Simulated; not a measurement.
# C₂H₅BO₂: single points with varied inputs

Aim: run C₂H₅BO₂ under a spread of inputs, and see what each costs and gives.

Program: an electronic-structure code, Gaussian basis. Level of theory: the settings change from run to run. These are calculated values, not measurements.

**1. The molecule**

The structure was relaxed beforehand with PBE0-D4 in a triple-zeta def2 set.

SMILES `CBOC=O`, 10 atoms, charge 0, spin multiplicity 1.

Atoms are counted from 1 here; the program's logs count them from 0.

Bond lengths: C1–B2 1.551 Å, C1–H6 1.097 Å, C1–H7 1.091 Å, C1–H8 1.095 Å, B2–O3 1.382 Å, B2–H9 1.195 Å, O3–C4 1.354 Å, C4–O5 1.188 Å, C4–H10 1.100 Å. Angles: B2–C1–H6 109.1°, B2–C1–H7 114.2°, B2–C1–H8 110.3°, H6–C1–H7 108.7°, H6–C1–H8 105.0°, H7–C1–H8 109.2°, C1–B2–O3 118.3°, C1–B2–H9 123.5°, O3–B2–H9 118.1°, B2–O3–C4 122.8°, O3–C4–O5 125.5°, O3–C4–H10 109.8°, O5–C4–H10 124.7°.

**2. wB97/cc-pVDZ**

Set apart from the defaults: atoms shaken by 0.08 Å, a grid of angular degree 23.

in.yaml reads:

```yaml
crystal:
  periodic: [false, false, false]
  atoms:
    - {symbol: C, position_ang: [-1.324288, -1.001529, 0.340540]}
    - {symbol: B, position_ang: [-0.315618, 0.079373, 0.246309]}
    - {symbol: O, position_ang: [0.719441, -0.067590, -0.664165]}
    - {symbol: C, position_ang: [1.792104, 0.894183, -0.559843]}
    - {symbol: O, position_ang: [2.192836, 1.243822, 0.353988]}
    - {symbol: H, position_ang: [-1.347404, -1.401148, 1.103576]}
    - {symbol: H, position_ang: [-1.358985, -1.586163, -0.381277]}
    - {symbol: H, position_ang: [-2.376232, -0.314708, 0.388538]}
    - {symbol: H, position_ang: [-0.022565, 0.935203, 1.148231]}
    - {symbol: H, position_ang: [2.131494, 1.016955, -1.629614]}
basis:
  gaussian: {orbitals: cc-pVDZ, final_grid: {core_spheres: 8, valence_spheres: 7, degree: 23}}
hamiltonian: {xc: {name: wB97}}
output: {forces: true}
```

On the command line:

```bash
dft run in.yaml --threads 2 --pin off --events-out ev --progress --plain --max-ram 4352MiB
```

Standard output:

```text
Functional definition: wB97
  name "wB97"
  cite "Chai & Head-Gordon, J. Chem. Phys. 128, 084106 (2008) doi:10.1063/1.2834918"
  cite "Becke, J. Chem. Phys. 107, 8554 (1997) doi:10.1063/1.475007"
  parameter omega = 0.4/bohr
  parameter cx1 = 1.13116
  parameter cx2 = -2.74915
  parameter cx3 = 12.0900
  parameter cx4 = -5.71642
  parameter css1 = -2.55352
  parameter css2 = 11.8926
  parameter css3 = -26.9452
  parameter css4 = 17.0927
  parameter cos1 = 3.99051
  parameter cos2 = -17.0066
  parameter cos3 = 1.07292
  parameter cos4 = 8.88211
  # The coefficients of nought are those of the uniform gas.
  exchange = spin_sum(e_x_unif_sr(omega)*poly(b97_u_x, 1, cx1, cx2, cx3, cx4)) + exact_x_lr(omega)
  correlation = spin_sum(e_c_pw_same_spin*poly(b97_u_same, 1, css1, css2, css3, css4))
      + integral(e_c_pw_opposite_spin*poly(b97_u_opposite, 1, cos1, cos2, cos3, cos4))
1074 factors; their error is unknown
344 factors; integrals over basis functions are off by at most 2.3e-5 eV
mean field evaluation 1: about -6916.4006 eV, gradient 5.4e1 eV
mean field evaluation 2: about -6917.9519 eV, gradient 5.0e1 eV
mean field evaluation 4: about -6922.0045 eV, gradient 1.6e0 eV
mean field evaluation 8: about -6922.0139 eV, gradient 1.0e-1 eV
mean field evaluation 16: about -6921.9563 eV, gradient 1.5e-4 eV
mean field -6921.95634822 eV, -254.3772039266 hartree, gradient 4.0e-5 eV, S^2 0.000000; 0 other end points of the search recorded, 0 dependent functions left out
the calculation of the forces begins
reference -6921.95633816 eV, -254.3772035569 hartree; 19, 19 occupied and 76, 76 virtual orbitals, 1074 factors
Total energy: -6921.95633816 eV, -254.3772035569 hartree
Atom 0 at    -1.324288    -1.001529     0.340540 Å, force    -4.189539    14.495388    -7.184940 eV/Å
Atom 1 at    -0.315618     0.079373     0.246309 Å, force     3.441113     1.185156     1.581007 eV/Å
Atom 2 at     0.719441    -0.067590    -0.664165 Å, force    -0.079410     1.116604    -0.313225 eV/Å
Atom 3 at     1.792104     0.894183    -0.559843 Å, force    -7.350958    -7.763055   -17.067226 eV/Å
Atom 4 at     2.192836     1.243822     0.353988 Å, force     7.460710     6.862154    16.397350 eV/Å
Atom 5 at    -1.347404    -1.401148     1.103576 Å, force    -0.220393    -7.766872    15.046844 eV/Å
Atom 6 at    -1.358985    -1.586163    -0.381277 Å, force    -0.451191    -5.987692    -7.556020 eV/Å
Atom 7 at    -2.376232    -0.314708     0.388538 Å, force     2.429319    -1.981465    -0.350329 eV/Å
Atom 8 at    -0.022565     0.935203     1.148231 Å, force    -1.067191    -0.526097    -0.939755 eV/Å
Atom 9 at     2.131494     1.016955    -1.629614 Å, force     0.027539     0.365879     0.386294 eV/Å
Dipole moment:    -0.098752     0.005236    -0.228224 e Å
```

It took 0.9 s on 2 threads of Intel Xeon Platinum 8488C, shared host.

Largest force 20.139 eV/Å, dipole 1.19 D.

**3. MP2/cc-pVDZ**

Set apart from the defaults: unrestricted orbitals, a point charge of 1.00 e beside it, correlated electrons set to all, the search for lower states set to off.

in.yaml reads:

```yaml
crystal:
  periodic: [false, false, false]
  atoms:
    - {symbol: C, position_ang: [-1.391296, -0.922216, 0.304238]}
    - {symbol: B, position_ang: [-0.265517, 0.144594, 0.314513]}
    - {symbol: O, position_ang: [0.678713, 0.110587, -0.694269]}
    - {symbol: C, position_ang: [1.803830, 0.863181, -0.672550]}
    - {symbol: O, position_ang: [2.351166, 1.256290, 0.306003]}
    - {symbol: H, position_ang: [-1.355968, -1.489163, 1.242483]}
    - {symbol: H, position_ang: [-1.336124, -1.622451, -0.530334]}
    - {symbol: H, position_ang: [-2.373708, -0.437547, 0.302960]}
    - {symbol: H, position_ang: [-0.189373, 1.016183, 1.128917]}
    - {symbol: H, position_ang: [2.161378, 1.029244, -1.698964]}
basis:
  gaussian: {orbitals: cc-pVDZ, point_charges: [{charge: 1.00, position_ang: [5.853, 0.214, 0.614]}]}
magnetization: {spin_polarized: true, initial_magnetization: 0}
hamiltonian: {xc: {name: HF}}
correlation: {method: mp2, electrons: all}
scf: {lower_state_search: off}
output: {forces: true}
```

Launched as before.

Standard output:

```text
Functional definition: HF
  name "HF"
  cite "Fock, Z. Phys. 61, 126 (1930) doi:10.1007/BF01340294"
  parent pbe
  exchange = exact_x
  correlation = 0
these checks for a lower state are left out or cut short: starts, cluster_reference, orbital_swaps, neighbouring_geometries, increment
864 factors; integrals over basis functions are off by at most 1.1e-3 eV
mean field evaluation 1: about -6883.9820 eV, gradient 3.1e1 eV
mean field evaluation 2: about -6884.1482 eV, gradient 3.1e1 eV
mean field evaluation 4: about -6888.2366 eV, gradient 3.1e0 eV
mean field evaluation 8: about -6888.3139 eV, gradient 1.6e-1 eV
mean field -6888.31425511 eV, -253.1408798082 hartree, gradient 7.3e-6 eV, S^2 0.000000; 0 other end points of the search recorded, 0 dependent functions left out
reference -6888.31425511 eV, -253.1408798082 hartree; 19, 19 occupied and 76, 76 virtual orbitals, 864 factors
second order -19.70905782 eV of doubles, -0.00000000 eV of singles
the calculation of the forces begins
Total energy: -6908.02331293 eV, -253.8651743237 hartree
Atom 0 at    -1.391296    -0.922216     0.304238 Å, force     0.034991    -0.014432    -0.027010 eV/Å
Atom 1 at    -0.265517     0.144594     0.314513 Å, force    -0.458966     0.092338     0.482412 eV/Å
Atom 2 at     0.678713     0.110587    -0.694269 Å, force     0.402038    -0.226159    -0.773540 eV/Å
Atom 3 at     1.803830     0.863181    -0.672550 Å, force    -1.036571    -0.493678    -1.190816 eV/Å
Atom 4 at     2.351166     1.256290     0.306003 Å, force     1.348301     0.550447     1.611416 eV/Å
Atom 5 at    -1.355968    -1.489163     1.242483 Å, force     0.009126    -0.143539     0.261840 eV/Å
Atom 6 at    -1.336124    -1.622451    -0.530334 Å, force     0.012254    -0.186302    -0.238132 eV/Å
Atom 7 at    -2.373708    -0.437547     0.302960 Å, force    -0.244436     0.148631    -0.003237 eV/Å
Atom 8 at    -0.189373     1.016183     1.128917 Å, force     0.042726     0.160088     0.161228 eV/Å
Atom 9 at     2.161378     1.029244    -1.698964 Å, force     0.040531     0.025413    -0.328506 eV/Å
Dipole moment:    -0.418171    -0.154734    -0.282668 e Å
Checks for a lower state left out: starts, cluster_reference, orbital_swaps, neighbouring_geometries, increment
```

Run time: 2.1 s. Hardware: 2 threads of Intel Xeon Platinum 8488C, shared host.

Largest force 2.172 eV/Å, dipole 2.54 D, ⟨S²⟩ 0.000.

**4. HSE06/aug-cc-pVTZ**

Set apart from the defaults: charge +1, multiplicity 2, restricted open-shell orbitals, D3(BJ) dispersion, the search for lower states set to full.

Changes to in.yaml since step 3:

```diff
@@ -14,7 +14,7 @@
 basis:
-  gaussian: {orbitals: cc-pVDZ, point_charges: [{charge: 1.00, position_ang: [5.853, 0.214, 0.614]}]}
-magnetization: {spin_polarized: true, initial_magnetization: 0}
-hamiltonian: {xc: {name: HF}}
-correlation: {method: mp2, electrons: all}
-scf: {lower_state_search: off}
+  gaussian: {orbitals: aug-cc-pVTZ}
+total_charge: 1
+magnetization: {spin_polarized: false, initial_magnetization: 1}
+hamiltonian: {xc: {name: HSE06}, dispersion: d3bj}
+scf: {lower_state_search: full}
 output: {forces: true}
```

Same command.

Standard output:

```text
Functional definition: HSE06
  name "HSE06"
  cite "Heyd, Scuseria & Ernzerhof, J. Chem. Phys. 118, 8207 (2003) doi:10.1063/1.1564060"
  cite "Krukau, Vydrov, Izmaylov & Scuseria, J. Chem. Phys. 125, 224106 (2006) doi:10.1063/1.2404663"
  cite "Heyd & Scuseria, J. Chem. Phys. 120, 7274 (2004) doi:10.1063/1.1668634"
  cite "Ernzerhof & Perdew, J. Chem. Phys. 109, 3313 (1998) doi:10.1063/1.476928"
  cite "Perdew, Burke & Ernzerhof, Phys. Rev. Lett. 77, 3865 (1996) doi:10.1103/PhysRevLett.77.3865"
  parent pbe
  parameter a = 0.25
  parameter omega = 0.11/bohr
  # The whole range is PBE's own exchange, as in plane waves. The composition of these papers is wPBEh.
  exchange = pbe_x - a*pbe_x_sr(omega) + a*exact_x_sr(omega)
  correlation = pbe_c
1387 factors; their error is unknown
153 factors; integrals over basis functions are off by at most 8.5e-7 eV
mean field evaluation 1: about -6894.0253 eV, gradient 9.2e1 eV
mean field evaluation 2: about -6865.0999 eV, gradient 1.4e2 eV
mean field evaluation 4: about -6907.4128 eV, gradient 3.3e1 eV
mean field evaluation 8: about -6908.7283 eV, gradient 2.0e1 eV
mean field evaluation 16: about -6894.0272 eV, gradient 9.2e1 eV
mean field evaluation 32: about -6909.4917 eV, gradient 6.9e0 eV
mean field evaluation 64: about -6908.7562 eV, gradient 5.6e0 eV
mean field evaluation 96: about -6906.9797 eV, gradient 3.3e1 eV
mean field evaluation 128: about -6909.1695 eV, gradient 2.1e1 eV
mean field evaluation 160: about -6908.0209 eV, gradient 2.7e1 eV
mean field -6910.41234270 eV, -253.9529695485 hartree, gradient 7.3e-6 eV, S^2 0.750000; 12 other end points of the search recorded, 0 dependent functions left out
the calculation of the forces begins
reference -6910.41239206 eV, -253.9529713624 hartree; 19, 18 occupied and 326, 327 virtual orbitals, 1387 factors
Total energy: -6910.50826751 eV, -253.9564947202 hartree
Atom 0 at    -1.391296    -0.922216     0.304238 Å, force    -0.837616    -0.969334    -0.232235 eV/Å
Atom 1 at    -0.265517     0.144594     0.314513 Å, force     0.234488     0.310164    -0.050980 eV/Å
Atom 2 at     0.678713     0.110587    -0.694269 Å, force    -0.163531     0.129212     0.960398 eV/Å
Atom 3 at     1.803830     0.863181    -0.672550 Å, force     0.095578    -0.234859    -1.079789 eV/Å
Atom 4 at     2.351166     1.256290     0.306003 Å, force     0.099698    -0.028998     0.168431 eV/Å
Atom 5 at    -1.355968    -1.489163     1.242483 Å, force     0.301837     0.162091     0.161625 eV/Å
Atom 6 at    -1.336124    -1.622451    -0.530334 Å, force     0.176287     0.123437    -0.059372 eV/Å
Atom 7 at    -2.373708    -0.437547     0.302960 Å, force     0.121426     0.347590    -0.019049 eV/Å
Atom 8 at    -0.189373     1.016183     1.128917 Å, force    -0.297726    -0.077686     0.104436 eV/Å
Atom 9 at     2.161378     1.029244    -1.698964 Å, force     0.269559     0.238382     0.046535 eV/Å
Dipole moment:    -0.075383     0.015178    -0.232101 e Å
```

Run time: 64 s. Hardware: 2 threads of Intel Xeon Platinum 8488C, shared host; peak memory 1.8 GiB.

Largest force 1.302 eV/Å.

**5. PBE0/def2-mTZVP**

This run has charge +1, multiplicity 2, finite nuclei, D3(BJ) with three-body dispersion, high accuracy.

Changes to in.yaml since step 4:

```diff
@@ -14,7 +14,7 @@
 basis:
-  gaussian: {orbitals: aug-cc-pVTZ}
+  gaussian: {orbitals: def2-mTZVP, nuclear_model: gaussian}
 total_charge: 1
-magnetization: {spin_polarized: false, initial_magnetization: 1}
-hamiltonian: {xc: {name: HSE06}, dispersion: d3bj}
-scf: {lower_state_search: full}
+magnetization: {spin_polarized: true, initial_magnetization: 1}
+hamiltonian: {xc: {name: PBE0}, dispersion: d3bjatm}
+accuracy: high
 output: {forces: true}
```

Same command.

Standard output:

```text
Functional definition: PBE0
  name "PBE0"
  cite "Adamo & Barone, J. Chem. Phys. 110, 6158 (1999) doi:10.1063/1.478522"
  cite "Perdew, Burke & Ernzerhof, Phys. Rev. Lett. 77, 3865 (1996) doi:10.1103/PhysRevLett.77.3865"
  parent pbe
  parameter a = 0.25
  parameter kappa = 0.804
  parameter beta = 0.06672455060314922
  exchange = (1 - a)*pbe_x(kappa = kappa, mu = beta*pi^2/3) + a*exact_x
  correlation = pbe_c(beta = beta)
2483 factors; integrals over basis functions are off by at most 6.2e-9 eV
mean field evaluation 1: about -6895.7102 eV, gradient 6.3e1 eV
mean field evaluation 2: about -6869.0199 eV, gradient 9.9e1 eV
mean field evaluation 4: about -6907.1152 eV, gradient 2.6e1 eV
mean field evaluation 8: about -6910.4679 eV, gradient 5.3e-1 eV
mean field evaluation 16: about -6910.4932 eV, gradient 2.7e-2 eV
mean field evaluation 32: about -6910.4932 eV, gradient 1.6e-6 eV
mean field -6910.49318722 eV, -253.9559405299 hartree, gradient 4.6e-8 eV, S^2 0.758231; 4 other end points of the search recorded, 0 dependent functions left out
the calculation of the forces begins
reference -6910.49319027 eV, -253.9559406419 hartree; 19, 18 occupied and 101, 102 virtual orbitals, 2483 factors
Total energy: -6910.62426696 eV, -253.9607576214 hartree
Atom 0 at    -1.391296    -0.922216     0.304238 Å, force    -0.662780    -0.839171    -0.247611 eV/Å
Atom 1 at    -0.265517     0.144594     0.314513 Å, force     0.032345     0.327935     0.155918 eV/Å
Atom 2 at     0.678713     0.110587    -0.694269 Å, force    -0.086626     0.122765     0.870578 eV/Å
Atom 3 at     1.803830     0.863181    -0.672550 Å, force    -0.101907    -0.379315    -1.488421 eV/Å
Atom 4 at     2.351166     1.256290     0.306003 Å, force     0.300817     0.120484     0.527412 eV/Å
Atom 5 at    -1.355968    -1.489163     1.242483 Å, force     0.266865     0.119501     0.143882 eV/Å
Atom 6 at    -1.336124    -1.622451    -0.530334 Å, force     0.122759     0.088845    -0.039114 eV/Å
Atom 7 at    -2.373708    -0.437547     0.302960 Å, force     0.094515     0.311099    -0.031849 eV/Å
Atom 8 at    -0.189373     1.016183     1.128917 Å, force    -0.261734    -0.117743     0.038934 eV/Å
Atom 9 at     2.161378     1.029244    -1.698964 Å, force     0.295747     0.245600     0.070272 eV/Å
Dipole moment:    -0.013802     0.049272    -0.239894 e Å
```

Run time: 10 s. Hardware: 2 threads of Intel Xeon Platinum 8488C, shared host; peak memory 0.62 GiB.

Largest force 1.539 eV/Å, ⟨S²⟩ 0.758.

**6. PBE0/aug-cc-pVTZ**

Set apart from the defaults: a point charge of 1.00 e beside it, relativity set to none.

Changes to in.yaml since step 5:

```diff
@@ -14,7 +14,4 @@
 basis:
-  gaussian: {orbitals: def2-mTZVP, nuclear_model: gaussian}
-total_charge: 1
-magnetization: {spin_polarized: true, initial_magnetization: 1}
-hamiltonian: {xc: {name: PBE0}, dispersion: d3bjatm}
-accuracy: high
+  gaussian: {orbitals: aug-cc-pVTZ, point_charges: [{charge: 1.00, position_ang: [5.296, -0.561, -0.623]}]}
+hamiltonian: {xc: {name: PBE0}, pseudopotentials: {relativity: none}}
 output: {forces: true}
```

The command is unchanged.

Standard output:

```text
Functional definition: PBE0
  name "PBE0"
  cite "Adamo & Barone, J. Chem. Phys. 110, 6158 (1999) doi:10.1063/1.478522"
  cite "Perdew, Burke & Ernzerhof, Phys. Rev. Lett. 77, 3865 (1996) doi:10.1103/PhysRevLett.77.3865"
  parent pbe
  parameter a = 0.25
  parameter kappa = 0.804
  parameter beta = 0.06672455060314922
  exchange = (1 - a)*pbe_x(kappa = kappa, mu = beta*pi^2/3) + a*exact_x
  correlation = pbe_c(beta = beta)
1387 factors; their error is unknown
mean field evaluation 1: about -6912.6641 eV, gradient 7.0e1 eV
mean field evaluation 2: about -6906.4496 eV, gradient 9.0e1 eV
mean field evaluation 4: about -6921.8830 eV, gradient 5.5e0 eV
mean field evaluation 8: about -6921.9386 eV, gradient 3.3e-1 eV
mean field evaluation 16: about -6921.9176 eV, gradient 2.6e-4 eV
mean field -6921.91763781 eV, -254.3757813451 hartree, gradient 5.7e-5 eV, S^2 0.000000; 0 other end points of the search recorded, 0 dependent functions left out
the calculation of the forces begins
reference -6921.91768455 eV, -254.3757830627 hartree; 19, 19 occupied and 326, 326 virtual orbitals, 1387 factors
Total energy: -6921.91768455 eV, -254.3757830627 hartree
Atom 0 at    -1.391296    -0.922216     0.304238 Å, force     0.178806     0.052588    -0.049092 eV/Å
Atom 1 at    -0.265517     0.144594     0.314513 Å, force    -0.683848    -0.058655     0.462579 eV/Å
Atom 2 at     0.678713     0.110587    -0.694269 Å, force     0.941732     0.366866    -0.422977 eV/Å
Atom 3 at     1.803830     0.863181    -0.672550 Å, force    -1.102796    -0.561055    -0.421181 eV/Å
Atom 4 at     2.351166     1.256290     0.306003 Å, force     0.767489     0.025164     0.401005 eV/Å
Atom 5 at    -1.355968    -1.489163     1.242483 Å, force    -0.026386     0.020452    -0.003200 eV/Å
Atom 6 at    -1.336124    -1.622451    -0.530334 Å, force    -0.030777     0.007997     0.018639 eV/Å
Atom 7 at    -2.373708    -0.437547     0.302960 Å, force     0.035424    -0.005297     0.014116 eV/Å
Atom 8 at    -0.189373     1.016183     1.128917 Å, force     0.064735    -0.026323    -0.059657 eV/Å
Atom 9 at     2.161378     1.029244    -1.698964 Å, force    -0.032211     0.044606    -0.076166 eV/Å
Dipole moment:    -0.594321    -0.143035    -0.239969 e Å
```

Wall time 9 s (2 threads of Intel Xeon Platinum 8488C, shared host); peak memory 1.2 GiB.

Largest force 1.307 eV/Å, dipole 3.15 D.

**7. BHLYP/def2-mTZVP**

Options: charge -1, multiplicity 2.

Changes to in.yaml since step 6:

```diff
@@ -14,4 +14,6 @@
 basis:
-  gaussian: {orbitals: aug-cc-pVTZ, point_charges: [{charge: 1.00, position_ang: [5.296, -0.561, -0.623]}]}
-hamiltonian: {xc: {name: PBE0}, pseudopotentials: {relativity: none}}
+  gaussian: {orbitals: def2-mTZVP}
+total_charge: -1
+magnetization: {spin_polarized: true, initial_magnetization: 1}
+hamiltonian: {xc: {name: BHLYP}}
 output: {forces: true}
```

Launched as before.

Standard output:

```text
Functional definition: BHLYP
  name "BHLYP"
  cite "Becke, J. Chem. Phys. 98, 1372 (1993) doi:10.1063/1.464304"
  cite "Becke, Phys. Rev. A 38, 3098 (1988) doi:10.1103/PhysRevA.38.3098"
  cite "Lee, Yang & Parr, Phys. Rev. B 37, 785 (1988) doi:10.1103/PhysRevB.37.785"
  parameter a = 0.5
  exchange = (1 - a)*b88_x + a*exact_x
  correlation = lyp_c
1130 factors; integrals over basis functions are off by at most 1.1e-3 eV
mean field evaluation 1: about -6920.7483 eV, gradient 3.0e1 eV
mean field evaluation 2: about -6920.6982 eV, gradient 3.1e1 eV
mean field evaluation 4: about -6924.4659 eV, gradient 2.1e0 eV
mean field evaluation 8: about -6924.5415 eV, gradient 2.1e-1 eV
mean field evaluation 16: about -6924.5424 eV, gradient 4.2e-3 eV
mean field evaluation 32: about -6924.4774 eV, gradient 3.2e0 eV
mean field -6924.54235423 eV, -254.4722378944 hartree, gradient 1.9e-5 eV, S^2 0.762416; 2 other end points of the search recorded, 0 dependent functions left out
the calculation of the forces begins
reference -6924.54254086 eV, -254.4722447531 hartree; 20, 19 occupied and 100, 101 virtual orbitals, 1130 factors
Total energy: -6924.54254086 eV, -254.4722447531 hartree
Atom 0 at    -1.391296    -0.922216     0.304238 Å, force    -0.652316    -0.307184     0.465428 eV/Å
Atom 1 at    -0.265517     0.144594     0.314513 Å, force     0.282603     0.544720     0.640558 eV/Å
Atom 2 at     0.678713     0.110587    -0.694269 Å, force     1.239991     1.153701    -0.885013 eV/Å
Atom 3 at     1.803830     0.863181    -0.672550 Å, force    -1.785549    -2.141030    -2.701830 eV/Å
Atom 4 at     2.351166     1.256290     0.306003 Å, force     1.345931     1.475614     2.415963 eV/Å
Atom 5 at    -1.355968    -1.489163     1.242483 Å, force    -0.203543    -0.231866    -0.242650 eV/Å
Atom 6 at    -1.336124    -1.622451    -0.530334 Å, force    -0.048405     0.066709     0.097266 eV/Å
Atom 7 at    -2.373708    -0.437547     0.302960 Å, force    -0.092305    -0.274822    -0.110915 eV/Å
Atom 8 at    -0.189373     1.016183     1.128917 Å, force    -0.081704    -0.140555     0.103001 eV/Å
Atom 9 at     2.161378     1.029244    -1.698964 Å, force    -0.004704    -0.145287     0.218191 eV/Å
Dipole moment:    -0.146951    -0.226494    -0.446168 e Å
```

Run time: 4.2 s. Hardware: 2 threads of Intel Xeon Platinum 8488C, shared host.

Largest force 3.882 eV/Å, ⟨S²⟩ 0.762.

(Part 1 of 2 ends here.)
